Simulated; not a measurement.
# CoO: how settings move the results, part 3 of 4

This session on CoO sets out to see how the smearing width on a coarse mesh moves the results.

DFT PBEsol, scalar-relativistic, plane waves, PAW. Earlier steps stand in the parts before.

### 6 Smearing width on a coarse mesh: Gaussian 0.2 eV

The input, input.yaml:

```yaml
crystal:
  lattice:
    - [1.6022198417, 0.9250420569, 5.1329417806]
    - [-1.6022198417, 0.9250420569, 5.1329417806]
    - [0.0, -1.8500841138, 5.1329417806]
  atoms:
    - { symbol: Co, position: [0.99948773, 0.99948773, 0.99948773], spin: -2.22 }
    - { symbol: Co, position: [0.49949059, 0.49949059, 0.49949059], spin: 2.22 }
    - { symbol: O, position: [0.37549553, 0.37549553, 0.37549553], spin: -0.17 }
    - { symbol: O, position: [0.8755255, 0.8755255, 0.8755255], spin: 0.17 }
basis:
  ecutwfc: 420
kpoints:
  mp_grid: { grid: [9, 9, 9] }
hamiltonian:
  xc: pbesol
scf:
  occupations: { method: gaussian, width: 0.2 }
output:
  forces: true
  stress: true
  eigenvalues: true
  populations: true
magnetization:
  spin_polarized: true
```

Started as:

```
$ dft run input.yaml --threads 1 --pin off --max-ram 2560MiB --backend cpu --events-out ev --progress --plain --runs-dir out
```

Log:

```text
Warning: RAYON_NUM_THREADS=1 ignored (pool sized by the plan → 1); use --threads N
basis.fft_grid_basis auto: the FFT boxes are laid along the combinations [[1, 0, -1], [0, 1, -1], [0, 0, 1]] of the cell's own vectors, 3.204, 3.204 and 5.456 Å long. The dense box has 24×24×40 points. Along the cell's own vectors, as sized, it would have 40×40×40, 2.78 times as many. Of the 6 symmetry operations that the crystal satisfies within crystal.symmetry.tolerance (time reversal apart; of a slab, those that keep its plane) the dense box along the cell's own vectors carries 6, and the one as laid loses 4 of those. basis.fft_grid_basis: typed keeps the cell's own vectors: state it where this run's energies or levels are differenced outside the engine with another run's, or held beside a run that keeps those vectors.
Engine: dft, x86_64-unknown-linux-gnu
Pseudopotentials: kind: paw
Pseudopotential: Co, paw, valence charge 17, recommended cutoff 420 eV (normal), Co.paw
Pseudopotential: O, paw, valence charge 6, recommended cutoff 420 eV (normal), O.paw
Functional definition: PBEsol
  exchange = pbesol_x
  correlation = pbesol_c
Crystal: 4 atoms, lattice volume = 45.646 Å³
Basis set: ecut = 420 eV, 911 PW (Γ), FFT grids on a1−a3, a2−a3, a3, exchange–correlation on 48×48×80 points (8 copies of the dense FFT grid, shifted against one another)
Bands: 31, of which v1, the nominal top of the filled ones, is band 23 counted from 1 (22 counted from 0)
Symmetry: 6 space group operations
Space group: R3m (ITA 160), of the structure as read, at distance tolerance 3.6e-5 Å
Magnetic group: BNS 160.65 (UNI 1295), of the structure as read, at distance tolerance 3.6e-5 Å
k-points: 85 of 729 (time reversal used)
Non-local potential: Co, projectors of the file, l = 0: 3, l = 1: 2, l = 2: 3, l = 3: 1
Non-local potential: O, projectors of the file, l = 0: 2, l = 1: 2, l = 2: 1
PAW form: soft (Blöchl's): semilocal exchange-correlation on the pseudo side does not see the compensation charge
PAW frozen core: Co, regenerated for the run's functional, and the local potential with it (the file was generated under x = pbe(κ = 0.804, μ = 0.2195149727645171), c = pbe(β = 0.06672455060314922))
PAW frozen core: O, regenerated for the run's functional, and the local potential with it (the file was generated under x = pbe(κ = 0.804, μ = 0.2195149727645171), c = pbe(β = 0.06672455060314922))
PAW one-centre angular grid: Co, 590 points (default); XC on 64 Gauss nodes
PAW one-centre angular grid: O, 110 points (default); XC on 64 Gauss nodes
Initial density: superposition of atomic densities (chi_scale 0.1, normalization cell, long waves kept (reshape's long-wave potential 0.00 eV rms))
Starting moments: Σ|m| = 4.78 μB on 4 of 4 sites
Starting magnetic order: compensated ferrimagnet; no operation exchanges its spin sublattices
Initial wavefunctions: pseudopotential atomic-orbital guess
Functional: x = pbesol(κ = 0.804, μ = 0.12345679012345678), c = pbesol(β = 0.046)
SCF iter   1: F=—  HF=-11302.209632 eV  |F-HF|=—  |Δ(HF+E_count)|=         —  Δρ=1.08e-1 (↑1.08e-1 ↓1.08e-1)  dr2=1.51e1  dr2_m=4.96e-1  M=-0.000 μB ∫|m|=3.592 μB  β_m=0.30  ethr=3.10e-3  ⟨swp⟩=5.1  Hψ=18936  notcnv=0  defer=60
Mixer restart at iter 1: flushing history
preconditioner: auto → Kerker (q_TF=auto, 2.732 Å⁻¹)  [metal: Δε(μ)=0.015 eV  Ē_g=10.472 eV  σ=0.200 eV  W_gap=0.04  n_scr=16 (ndim 8)  ℏωp=30.1 eV  f_vac=0.000  D(μ)=4.84/eV (n_scr^D=60)]
spin=Collinear: Kerker preconditioning applied to the charge; magnetization (m = ρ↑ − ρ↓) channel mixes plain (no charge-response kernel on spin).
SCF iter   2: F=—  HF=-11302.598563 eV  |F-HF|=—  |Δ(HF+E_count)|=   3.89e-1  Δρ=4.41e-2 (↑4.41e-2 ↓4.41e-2)  dr2=2.91e0  dr2_m=1.16e-1  M=0.000 μB ∫|m|=3.855 μB  β_m=0.39  ethr=3.10e-3  ⟨swp⟩=3.0  Hψ=12355  notcnv=0  defer=288
SCF iter   3: F=—  HF=-11303.863681 eV  |F-HF|=—  |Δ(HF+E_count)|=    1.27e0  Δρ=2.25e-2 (↑2.25e-2 ↓2.25e-2)  dr2=4.23e-1  dr2_m=7.21e-2  M=0.000 μB ∫|m|=4.221 μB  β_m=0.59  ethr=3.10e-3  ⟨swp⟩=2.1  Hψ=8589  notcnv=0  defer=296
SCF iter   4: F=—  HF=-11304.824000 eV  |F-HF|=—  |Δ(HF+E_count)|=   9.60e-1  Δρ=2.23e-2 (↑2.23e-2 ↓2.23e-2)  dr2=2.31e-1  dr2_m=1.24e-1  M=0.000 μB ∫|m|=4.512 μB  β_m=0.78  ethr=9.19e-4  ⟨swp⟩=2.7  Hψ=9419  notcnv=0  defer=302
SCF iter   5: F=—  HF=-11305.191120 eV  |F-HF|=—  |Δ(HF+E_count)|=   3.67e-1  Δρ=5.36e-3 (↑5.36e-3 ↓5.25e-3)  dr2=2.25e-2  dr2_m=7.06e-3  M=-0.000 μB ∫|m|=4.759 μB  β_m=0.86  ethr=5.02e-4  ⟨swp⟩=2.0  Hψ=10236  notcnv=0  defer=304
SCF iter   6: F=—  HF=-11305.191758 eV  |F-HF|=—  |Δ(HF+E_count)|=   6.38e-4  Δρ=3.17e-3 (↑3.17e-3 ↓2.98e-3)  dr2=8.54e-3  dr2_m=7.95e-4  M=0.001 μB ∫|m|=4.785 μB  β_m=0.93  ethr=4.88e-5  ⟨swp⟩=2.1  Hψ=8683  notcnv=0  defer=300
SCF iter   7: F=—  HF=-11305.193753 eV  |F-HF|=—  |Δ(HF+E_count)|=   1.99e-3  Δρ=1.74e-3 (↑7.42e-4 ↓1.74e-3)  dr2=9.74e-4  dr2_m=3.86e-4  M=-0.003 μB ∫|m|=4.773 μB  β_m=0.96  ethr=1.86e-5  ⟨swp⟩=2.1  Hψ=7082  notcnv=0  defer=300
SCF iter   8: F=—  HF=-11305.194297 eV  |F-HF|=—  |Δ(HF+E_count)|=   5.44e-4  Δρ=1.33e-3 (↑1.33e-3 ↓9.81e-4)  dr2=1.32e-3  dr2_m=3.43e-5  M=0.004 μB ∫|m|=4.770 μB  β_m=0.77  ethr=2.12e-6  ⟨swp⟩=2.0  Hψ=9149  notcnv=0  defer=300
SCF iter   9: F=—  HF=-11305.194163 eV  |F-HF|=—  |Δ(HF+E_count)|=   1.34e-4  Δρ=2.95e-4 (↑2.95e-4 ↓2.64e-4)  dr2=7.88e-5  dr2_m=3.66e-6  M=-0.000 μB ∫|m|=4.768 μB  β_m=0.84  ethr=2.12e-6  ⟨swp⟩=2.5  Hψ=8383  notcnv=0  defer=300
SCF iter  10: F=—  HF=-11305.194132 eV  |F-HF|=—  |Δ(HF+E_count)|=   3.05e-5  Δρ=1.06e-4 (↑1.06e-4 ↓7.63e-5)  dr2=1.00e-5  dr2_m=2.48e-7  M=0.000 μB ∫|m|=4.769 μB  β_m=0.78  ethr=1.71e-7  ⟨swp⟩=2.0  Hψ=8332  notcnv=0  defer=300
SCF iter  11: F=—  HF=-11305.194132 eV  |F-HF|=—  |Δ(HF+E_count)|=   3.18e-7  Δρ=2.85e-5 (↑2.85e-5 ↓2.13e-5)  dr2=8.51e-7  dr2_m=4.25e-8  M=0.000 μB ∫|m|=4.769 μB  β_m=0.89  ethr=2.18e-8  ⟨swp⟩=2.0  Hψ=6439  notcnv=0  defer=300
SCF iter  12: F=—  HF=-11305.194132 eV  |F-HF|=—  |Δ(HF+E_count)|=   1.58e-7  Δρ=8.79e-6 (↑5.52e-6 ↓8.79e-6)  dr2=4.93e-8  dr2_m=5.40e-9  M=0.000 μB ∫|m|=4.769 μB  β_m=0.84  ethr=1.85e-9  ⟨swp⟩=2.1  Hψ=5873  notcnv=0  defer=300
SCF iter  13: F=—  HF=-11305.194132 eV  |F-HF|=—  |Δ(HF+E_count)|=   4.46e-9  Δρ=5.74e-6 (↑5.74e-6 ↓4.76e-6)  dr2=2.65e-8  dr2_m=2.98e-9  M=0.000 μB ∫|m|=4.769 μB  β_m=0.92  ethr=1.07e-10  ⟨swp⟩=2.0  Hψ=8867  notcnv=0  defer=300
SCF iter  14: F=-11305.194132 eV  HF=-11305.194132 eV  |F-HF|=1.22e-9  |Δ(HF+E_count)|=   1.41e-9  Δρ=1.33e-6 (↑1.33e-6 ↓9.21e-7)  dr2=1.50e-9  dr2_m=1.64e-10  M=0.000 μB ∫|m|=4.769 μB  ethr=5.75e-11  ⟨swp⟩=8.0  Hψ=20834  notcnv=0
SCF 1 converged in 14 iterations: F = -11305.194132 eV  dr2 = 1.50e-9
SCF converged after 14 iterations
Magnetization: 0.0001 μB (23.0000 up, 23.0000 down)
Absolute magnetization: 4.7686 μB (∫|ρ↑−ρ↓|, with the PAW one-centre terms)
Spin contamination: 2.2672 ħ² per cell (⟨S²⟩ above its minimum at these occupations)
Per-site moments (μB) at R_I (Å): [(-2.0003585157775725, 0.7874100006093925), (2.000778163930431, 0.7876185372767301), (-0.14528027659388768, 0.7876185372767301), (0.14520331464631564, 0.7874100006093925)]
Free energy (F): -11305.194132 eV
Harris-Foulkes:  -11305.194132 eV  (|F-HF|=1.22e-9)
Internal energy: -11305.140989 eV  (E = F + TS)
E sigma→0 (E₀):  -11305.167561 eV
Entropy (-TS):   -0.053143 eV (-13.286 meV/atom)
Fermi energy:    11.164628 eV
--- Per-component energies (eV) ---
  E_band       = -739.384089
  E_kinetic    = 1236.538476
  E_local      = -7741.758248  (includes V_loc(G=0)·N_el)
  E_nonlocal   = 1027.029608
  E_hartree    = 3187.382440
  E_xc         = -452.444607
  E_vxc        = -584.434141  (∫ρ·V_xc dr)
  E_paw        = -3274.931395  (= ΣΔE_a)
  E_vpaw       = -1051.527611  (= ΣTr[D̂ρ^β])
  E_aug_tail   = 0.005150  (compensation charges beyond the density's cutoff)
  E_ewald      = -5287.409829
  E_core_change = 0.447414  (= ΣΔE_core)
  E_smearing   = -0.053143  (= −TS)
  E_closure    = 0.000000  (closes the sum)
  Σ components = -11305.194132   (vs F -11305.194132, Δ=0.00e0)
--- Forces (eV/Å), atoms counted from 1 ---
  atom   1  Co     0.00000000    -0.00000000    -0.05611097
  atom   2  Co     0.00000000    -0.00000000    -0.05915766
  atom   3  O      0.00000000     0.00000000     0.06084052
  atom   4  O      0.00000000     0.00000000     0.05441940
  max |Σ_I F_I| component: 8.69e-6 eV/Å
--- Stress (GPa, compression-positive) ---
       -9.777876       0.000000       0.000000
       -0.000000      -9.777876       0.000000
        0.000000       0.000000     -10.835774
  P = ⅓ Tr σ = -10.1305 GPa (-101.305 kbar)
--- Band table (eV; the first three rows and the last of 170) ---
  k-point 0 ↑: bands = ["-85.1369", "-82.5962", "-48.7248", "-48.4729", "-48.4729", "-46.2114", "-46.0024", "-46.0024", "-8.9173", "-8.1792", "4.0479", "5.0288", "5.0288", "5.1265", "5.8934", "5.8934", "8.9975", "8.9975", "9.3434", "10.2375", "10.2375", "10.9775", "10.9775", "11.1642", "12.7516", "13.0278", "13.0278", "16.6686", "18.3990", "24.4410", "24.4410"]
  k-point 1 ↑: bands = ["-85.1367", "-82.5960", "-48.7246", "-48.4747", "-48.4733", "-46.2111", "-46.0044", "-46.0028", "-8.8513", "-8.1530", "4.1648", "4.8718", "5.0722", "5.1598", "5.7225", "5.9182", "8.9354", "8.9852", "9.2627", "10.1670", "10.1839", "10.7744", "10.9692", "11.6925", "12.6643", "12.9151", "12.9467", "17.1340", "18.4396", "23.4049", "24.1754"]
  k-point 2 ↑: bands = ["-85.1365", "-82.5957", "-48.7241", "-48.4793", "-48.4745", "-46.2106", "-46.0098", "-46.0042", "-8.6770", "-8.0903", "4.4358", "4.5652", "5.1843", "5.2204", "5.3823", "5.9745", "8.6670", "8.9697", "9.1472", "9.9629", "10.0746", "10.6147", "10.9251", "12.0520", "12.5546", "12.7208", "13.2246", "18.1027", "18.6598", "21.8947", "22.6771"]
  k-point 84 ↓: bands = ["-85.1370", "-82.5956", "-48.7247", "-48.4749", "-48.4735", "-46.2107", "-46.0041", "-46.0025", "-8.6365", "-8.3789", "4.2331", "4.4915", "5.1167", "5.1458", "5.7929", "5.9090", "8.8336", "8.8879", "9.8294", "9.9801", "10.0247", "11.0492", "11.1992", "12.0024", "12.7075", "12.9248", "13.9404", "14.3584", "21.5314", "21.9182", "23.3398"]
--- Löwdin populations: 4 sites ---
  site symbol       q [e]    m [muB]
     0     Co     15.9838    -2.1407
     1     Co     15.9840     2.1409
     2      O      6.8551    -0.2056
     3      O      6.8551     0.2055
  spilling = 0.007000 (of n_electrons = 46.000000)
```

It took 69 s on 1 thread of Intel Xeon at 2.50GHz (Skylake/Cascade Lake), shared host; peak memory 0.5 GiB.

This run gives -2826.2919 eV/atom at zero smearing, pressure -10.13 GPa, largest force 0.061 eV/Å and no gap on the mesh. Site moments in spheres: Co -2.00, Co +2.00, O -0.15, O +0.15 μB; cell moment 0.00 μB.

### 7 Smearing width on a coarse mesh: Gaussian 0.4 eV

input.yaml: that of step 6 with these lines changed.

```diff
@@ -17,3 +17,3 @@
 scf:
-  occupations: { method: gaussian, width: 0.2 }
+  occupations: { method: gaussian, width: 0.4 }
 output:
```

Started as:

```
$ dft run input.yaml --threads 1 --pin off --max-ram 2560MiB --backend cpu --events-out ev --progress --plain --runs-dir out
```

Log:

```text
Warning: RAYON_NUM_THREADS=1 ignored (pool sized by the plan → 1); use --threads N
basis.fft_grid_basis auto: the FFT boxes are laid along the combinations [[1, 0, -1], [0, 1, -1], [0, 0, 1]] of the cell's own vectors, 3.204, 3.204 and 5.456 Å long. The dense box has 24×24×40 points. Along the cell's own vectors, as sized, it would have 40×40×40, 2.78 times as many. Of the 6 symmetry operations that the crystal satisfies within crystal.symmetry.tolerance (time reversal apart; of a slab, those that keep its plane) the dense box along the cell's own vectors carries 6, and the one as laid loses 4 of those. basis.fft_grid_basis: typed keeps the cell's own vectors: state it where this run's energies or levels are differenced outside the engine with another run's, or held beside a run that keeps those vectors.
[... 7 set-up lines as earlier in the session ...]
Crystal: 4 atoms, lattice volume = 45.646 Å³
Basis set: ecut = 420 eV, 911 PW (Γ), FFT grids on a1−a3, a2−a3, a3, exchange–correlation on 48×48×80 points (8 copies of the dense FFT grid, shifted against one another)
Bands: 31, of which v1, the nominal top of the filled ones, is band 23 counted from 1 (22 counted from 0)
[... 2 set-up lines as earlier in the session ...]
Magnetic group: BNS 160.65 (UNI 1295), of the structure as read, at distance tolerance 3.6e-5 Å
k-points: 85 of 729 (time reversal used)
[... 8 set-up lines as earlier in the session ...]
Starting moments: Σ|m| = 4.78 μB on 4 of 4 sites
Starting magnetic order: compensated ferrimagnet; no operation exchanges its spin sublattices
[... 2 set-up lines as earlier in the session ...]
SCF iter   1: F=—  HF=-11302.367779 eV  |F-HF|=—  |Δ(HF+E_count)|=         —  Δρ=1.07e-1 (↑1.07e-1 ↓1.07e-1)  dr2=1.50e1  dr2_m=4.76e-1  M=-0.000 μB ∫|m|=3.595 μB  β_m=0.30  ethr=3.10e-3  ⟨swp⟩=4.1  Hψ=18188  notcnv=0
Mixer restart at iter 1: flushing history
preconditioner: auto → Kerker (q_TF=auto, 2.732 Å⁻¹)  [metal: Δε(μ)=0.010 eV  Ē_g=10.482 eV  σ=0.400 eV  W_gap=0.01  n_scr=16 (ndim 8)  ℏωp=30.1 eV  f_vac=0.000  D(μ)=4.85/eV (n_scr^D=60)]
spin=Collinear: Kerker preconditioning applied to the charge; magnetization (m = ρ↑ − ρ↓) channel mixes plain (no charge-response kernel on spin).
SCF iter   2: F=—  HF=-11302.748255 eV  |F-HF|=—  |Δ(HF+E_count)|=   3.80e-1  Δρ=4.35e-2 (↑4.35e-2 ↓4.35e-2)  dr2=2.88e0  dr2_m=1.09e-1  M=-0.000 μB ∫|m|=3.844 μB  β_m=0.39  ethr=3.10e-3  ⟨swp⟩=2.0  Hψ=11746  notcnv=0  defer=154
SCF iter   3: F=—  HF=-11303.989818 eV  |F-HF|=—  |Δ(HF+E_count)|=    1.24e0  Δρ=2.13e-2 (↑2.13e-2 ↓2.13e-2)  dr2=4.18e-1  dr2_m=5.69e-2  M=-0.000 μB ∫|m|=4.184 μB  β_m=0.58  ethr=3.10e-3  ⟨swp⟩=2.1  Hψ=8656  notcnv=0  defer=144
SCF iter   4: F=—  HF=-11304.929356 eV  |F-HF|=—  |Δ(HF+E_count)|=   9.40e-1  Δρ=2.11e-2 (↑2.10e-2 ↓2.11e-2)  dr2=2.24e-1  dr2_m=1.06e-1  M=0.000 μB ∫|m|=4.452 μB  β_m=0.79  ethr=9.08e-4  ⟨swp⟩=2.3  Hψ=8749  notcnv=0  defer=142
SCF iter   5: F=—  HF=-11305.291541 eV  |F-HF|=—  |Δ(HF+E_count)|=   3.62e-1  Δρ=6.28e-3 (↑6.28e-3 ↓6.15e-3)  dr2=2.91e-2  dr2_m=1.09e-2  M=-0.000 μB ∫|m|=4.684 μB  β_m=0.86  ethr=4.86e-4  ⟨swp⟩=2.0  Hψ=8920  notcnv=0  defer=142
SCF iter   6: F=—  HF=-11305.296463 eV  |F-HF|=—  |Δ(HF+E_count)|=   4.92e-3  Δρ=3.36e-3 (↑3.36e-3 ↓3.12e-3)  dr2=9.84e-3  dr2_m=7.18e-4  M=0.001 μB ∫|m|=4.715 μB  β_m=0.93  ethr=6.32e-5  ⟨swp⟩=2.0  Hψ=8996  notcnv=0  defer=142
SCF iter   7: F=—  HF=-11305.297715 eV  |F-HF|=—  |Δ(HF+E_count)|=   1.25e-3  Δρ=1.84e-3 (↑7.16e-4 ↓1.84e-3)  dr2=1.24e-3  dr2_m=3.55e-4  M=-0.004 μB ∫|m|=4.705 μB  β_m=0.96  ethr=2.14e-5  ⟨swp⟩=2.0  Hψ=6802  notcnv=0  defer=142
SCF iter   8: F=—  HF=-11305.298163 eV  |F-HF|=—  |Δ(HF+E_count)|=   4.48e-4  Δρ=1.44e-3 (↑1.44e-3 ↓9.80e-4)  dr2=1.42e-3  dr2_m=7.17e-5  M=0.005 μB ∫|m|=4.702 μB  β_m=0.78  ethr=2.70e-6  ⟨swp⟩=2.0  Hψ=9180  notcnv=0  defer=142
SCF iter   9: F=—  HF=-11305.298065 eV  |F-HF|=—  |Δ(HF+E_count)|=   9.74e-5  Δρ=2.64e-4 (↑2.31e-4 ↓2.64e-4)  dr2=7.02e-5  dr2_m=2.65e-6  M=0.001 μB ∫|m|=4.701 μB  β_m=0.87  ethr=2.70e-6  ⟨swp⟩=2.0  Hψ=6510  notcnv=0  defer=142
SCF iter  10: F=—  HF=-11305.298038 eV  |F-HF|=—  |Δ(HF+E_count)|=   2.70e-5  Δρ=1.41e-4 (↑1.41e-4 ↓1.33e-4)  dr2=2.16e-5  dr2_m=1.48e-7  M=0.001 μB ∫|m|=4.700 μB  β_m=0.74  ethr=1.53e-7  ⟨swp⟩=2.0  Hψ=9126  notcnv=0  defer=142
SCF iter  11: F=—  HF=-11305.298034 eV  |F-HF|=—  |Δ(HF+E_count)|=   3.94e-6  Δρ=3.11e-5 (↑3.11e-5 ↓2.95e-5)  dr2=8.45e-7  dr2_m=1.24e-7  M=-0.000 μB ∫|m|=4.700 μB  β_m=0.87  ethr=4.69e-8  ⟨swp⟩=2.2  Hψ=7434  notcnv=0  defer=142
SCF iter  12: F=—  HF=-11305.298035 eV  |F-HF|=—  |Δ(HF+E_count)|=   4.35e-7  Δρ=3.26e-5 (↑2.62e-5 ↓3.26e-5)  dr2=1.09e-6  dr2_m=8.26e-8  M=-0.000 μB ∫|m|=4.700 μB  β_m=0.87  ethr=1.84e-9  ⟨swp⟩=1.1  Hψ=5370  notcnv=0  defer=142
SCF iter  13: F=—  HF=-11305.298035 eV  |F-HF|=—  |Δ(HF+E_count)|=   2.93e-8  Δρ=7.09e-6 (↑7.09e-6 ↓6.45e-6)  dr2=2.44e-8  dr2_m=9.64e-9  M=-0.000 μB ∫|m|=4.700 μB  β_m=0.94  ethr=1.84e-9  ⟨swp⟩=2.1  Hψ=6343  notcnv=0  defer=142
SCF iter  14: F=—  HF=-11305.298035 eV  |F-HF|=—  |Δ(HF+E_count)|=   1.49e-8  Δρ=1.20e-5 (↑9.31e-6 ↓1.20e-5)  dr2=1.28e-7  dr2_m=1.56e-8  M=0.000 μB ∫|m|=4.700 μB  β_m=0.97  ethr=5.31e-11  ⟨swp⟩=2.1  Hψ=6714  notcnv=0  defer=142
SCF iter  15: F=-11305.298035 eV  HF=-11305.298035 eV  |F-HF|=3.09e-9  |Δ(HF+E_count)|=   2.81e-9  Δρ=2.32e-6 (↑8.35e-7 ↓2.32e-6)  dr2=3.54e-9  dr2_m=2.89e-10  M=-0.000 μB ∫|m|=4.700 μB  ethr=5.31e-11  ⟨swp⟩=7.1  Hψ=18568  notcnv=0
SCF 1 converged in 15 iterations: F = -11305.298035 eV  dr2 = 3.54e-9
SCF converged after 15 iterations
Magnetization: -0.0000 μB (23.0000 up, 23.0000 down)
Absolute magnetization: 4.7000 μB (∫|ρ↑−ρ↓|, with the PAW one-centre terms)
Spin contamination: 2.0415 ħ² per cell (⟨S²⟩ above its minimum at these occupations)
Per-site moments (μB) at R_I (Å): [(-1.980773361470391, 0.7874100006093925), (1.981121088486944, 0.7876185372767301), (-0.13786203056064375, 0.7876185372767301), (0.1377533729611199, 0.7874100006093925)]
Free energy (F): -11305.298035 eV
Harris-Foulkes:  -11305.298035 eV  (|F-HF|=3.09e-9)
Internal energy: -11304.994270 eV  (E = F + TS)
E sigma→0 (E₀):  -11305.146152 eV
Entropy (-TS):   -0.303765 eV (-75.941 meV/atom)
Fermi energy:    11.189451 eV
--- Per-component energies (eV) ---
  E_band       = -739.727758
  E_kinetic    = 1236.420734
  E_local      = -7741.135645  (includes V_loc(G=0)·N_el)
  E_nonlocal   = 1026.951138
  E_hartree    = 3186.856981
  E_xc         = -452.391908
  E_vxc        = -584.370658  (∫ρ·V_xc dr)
  E_paw        = -3274.738304  (= ΣΔE_a)
  E_vpaw       = -1051.315897  (= ΣTr[D̂ρ^β])
  E_aug_tail   = 0.005150  (compensation charges beyond the density's cutoff)
  E_ewald      = -5287.409829
  E_core_change = 0.447414  (= ΣΔE_core)
  E_smearing   = -0.303765  (= −TS)
  E_closure    = -0.000000  (closes the sum)
  Σ components = -11305.298035   (vs F -11305.298035, Δ=0.00e0)
--- Forces (eV/Å), atoms counted from 1 ---
  atom   1  Co     0.00000000    -0.00000000     0.02357777
  atom   2  Co    -0.00000000    -0.00000000     0.02046967
  atom   3  O      0.00000000     0.00000000    -0.01891972
  atom   4  O      0.00000000     0.00000000    -0.02513058
  max |Σ_I F_I| component: 2.86e-6 eV/Å
--- Stress (GPa, compression-positive) ---
      -10.393364       0.000000       0.000000
       -0.000000     -10.393364      -0.000000
        0.000000      -0.000000      -9.833454
  P = ⅓ Tr σ = -10.2067 GPa (-102.067 kbar)
--- Band table (eV; the first three rows and the last of 170) ---
  k-point 0 ↑: bands = ["-85.1337", "-82.6276", "-48.7077", "-48.4766", "-48.4766", "-46.2183", "-46.0452", "-46.0452", "-8.9322", "-8.1991", "4.0392", "5.0328", "5.0328", "5.1203", "5.8604", "5.8604", "8.9641", "8.9641", "9.3466", "10.2488", "10.2488", "10.9899", "10.9899", "11.1576", "12.7421", "12.9625", "12.9625", "16.6613", "18.3911", "24.4366", "24.4366"]
  k-point 1 ↑: bands = ["-85.1336", "-82.6274", "-48.7075", "-48.4784", "-48.4770", "-46.2181", "-46.0473", "-46.0457", "-8.8661", "-8.1731", "4.1559", "4.8734", "5.0760", "5.1536", "5.6921", "5.8858", "8.9090", "8.9520", "9.2641", "10.1785", "10.1948", "10.7820", "10.9821", "11.6812", "12.6489", "12.8617", "12.8811", "17.1256", "18.4320", "23.3997", "24.1670"]
  k-point 2 ↑: bands = ["-85.1333", "-82.6271", "-48.7070", "-48.4829", "-48.4781", "-46.2175", "-46.0526", "-46.0471", "-8.6917", "-8.1110", "4.4269", "4.5609", "5.1875", "5.2121", "5.3593", "5.9434", "8.6649", "8.9366", "9.1364", "9.9707", "10.0857", "10.6161", "10.9386", "12.0110", "12.5308", "12.6538", "13.2110", "18.0925", "18.6536", "21.8881", "22.6679"]
  k-point 84 ↓: bands = ["-85.1340", "-82.6269", "-48.7079", "-48.4787", "-48.4774", "-46.2175", "-46.0469", "-46.0453", "-8.6478", "-8.4026", "4.2245", "4.4876", "5.1217", "5.1448", "5.7628", "5.8753", "8.8050", "8.8540", "9.8326", "9.9919", "10.0373", "11.0608", "11.2139", "11.9903", "12.6463", "12.8562", "13.9336", "14.3452", "21.5289", "21.9066", "23.3363"]
--- Löwdin populations: 4 sites ---
  site symbol       q [e]    m [muB]
     0     Co     15.9840    -2.1171
     1     Co     15.9842     2.1173
     2      O      6.8524    -0.1921
     3      O      6.8524     0.1919
  spilling = 0.007108 (of n_electrons = 46.000000)
```

Run time: 76 s. Hardware: 1 thread of Intel Xeon at 2.50GHz (Skylake/Cascade Lake), shared host; peak memory 0.5 GiB.

Result: -2826.2865 eV/atom at zero smearing, pressure -10.21 GPa, largest force 0.025 eV/Å and no gap on the mesh. Site moments in spheres: Co -1.98, Co +1.98, O -0.14, O +0.14 μB; cell moment 0.00 μB.

(Part 3 of 4 ends here.)
